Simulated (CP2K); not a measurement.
Ge2W:

```
W Ge
1.0
     4.72106    0.00000    0.00000
     2.38633    4.07355    0.00000
    -3.55370   -2.03678    2.34759
W Ge
1 2
Cartesian
  0.0000 0.0000 0.0000
  4.7385 2.7158 0.0000
  2.3689 1.3577 0.0000
```

```yaml
Program: CP2K 2026.2
Task: single point
Functional: PBEsol
Potentials_or_basis: POTENTIAL_UZH W GTH-PBE-q14, Ge GTH-PBE-q4; TZVP-MOLOPT-PBE-GTH basis
Density_cutoff: 6123 eV
k_mesh: 11 × 11 × 11
Occupations: fermi-dirac, width 0.05 eV
Spin: no spin polarisation
```

On this cell: pressure 2.7 GPa; largest force 0.650 eV/Å; band gap on the k mesh none (metal or under the smearing width).

The same run follows on a disturbed copy (atoms moved at random, drawn with an rms of 0.05 Å):

```
CELL_PARAMETERS angstrom
4.72106 0.00000 0.00000
2.38633 4.07355 0.00000
-3.55370 -2.03678 2.34759
ATOMIC_POSITIONS crystal
W 0.00978 0.00137 0.01706
Ge 0.66588 0.65962 0.99815
Ge 0.32827 0.33224 0.00372
```

Q: What does the disturbed cell give?

A: The energy (extrapolated to zero smearing) moves by +6.8 meV/atom; pressure 2.8 GPa; largest force 0.865 eV/Å; band gap on the k mesh none (metal or under the smearing width).

Forces in eV/Å, atoms in the order of the input:
```
W   -0.143  0.065 -0.293
Ge  -0.685 -0.307  0.228
Ge   0.828  0.242  0.065
```

Stress tensor (GPa, compression positive):
```
 3.29  0.39 -0.02
 0.39  2.56  0.01
-0.02  0.01  2.54
```

Caveats: the potentials were made for another functional, which shifts forces and pressure; the cell's inner coordinates are idealised or old, which leaves forces on the atoms; the basis of atomic orbitals isn't converged, which shifts pressures, moduli and gaps.

Of two timed runs behind this (PBEsol single point; inputs of 3 atoms), the shorter took 1.9 min of wall time and the longer 2.7 min, on one thread of Arm Neoverse V2. Launch command: `OMP_NUM_THREADS=1 cp2k.psmp -i ge2w_scf.inp -o ge2w_scf.out`. The hosts were shared, so the times are rough.
